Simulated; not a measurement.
Something may be wrong with this calculation of CoSn2.

File input.yaml:

```yaml
crystal:
  lattice:
    - [-3.1825, 3.1825, 2.7285]
    - [3.1825, -3.1825, 2.7285]
    - [3.1825, 3.1825, -2.7285]
  atoms:
    - { symbol: Sn, position: [0.842, 0.658, 0.5] }
    - { symbol: Sn, position: [0.342, 0.842, 0.184] }
    - { symbol: Sn, position: [0.158, 0.342, 0.5] }
    - { symbol: Sn, position: [0.658, 0.158, 0.816] }
    - { symbol: Co, position: [0.75, 0.75, 0.0] }
    - { symbol: Co, position: [0.25, 0.25, 0.0] }
hamiltonian:
  xc: pbesol
  pseudopotentials: { kind: paw }
kpoints:
  mp_grid: { grid: [7, 7, 7] }
scf:
  occupations: { method: fermi_dirac, width: 0.05 }
  max_iter: 50
output:
  forces: true
  stress: true
  eigenvalues: true
accuracy: 2.5
```

Potentials or basis: built-in PAW.

Launch:

```console
$ dft run input.yaml --threads 2 --pin off --max-ram 5632MiB --backend cpu --events-out ev --progress --plain --runs-dir out
```

Output:

```text
Error: YAML parse error: error: line 25 column 1: unknown variant `2.5`, expected one of low, medium, high
  --> <input>:25:1
   |
23 |   stress: true
24 |   eigenvalues: true
25 | accuracy: 2.5
   | ^ unknown variant `2.5`, expected one of low, medium, high
```

**Question.** How did it end, and where is the flaw?

**Answer.** The program refused the input. The input holds a flaw that was put in on purpose: a value of the wrong type (accuracy = 2.5).

A sound run on the same cell differs in these lines of the main input:
```diff
@@ -20 +19,0 @@
-  max_iter: 50
@@ -25 +23,0 @@
-accuracy: 2.5
```
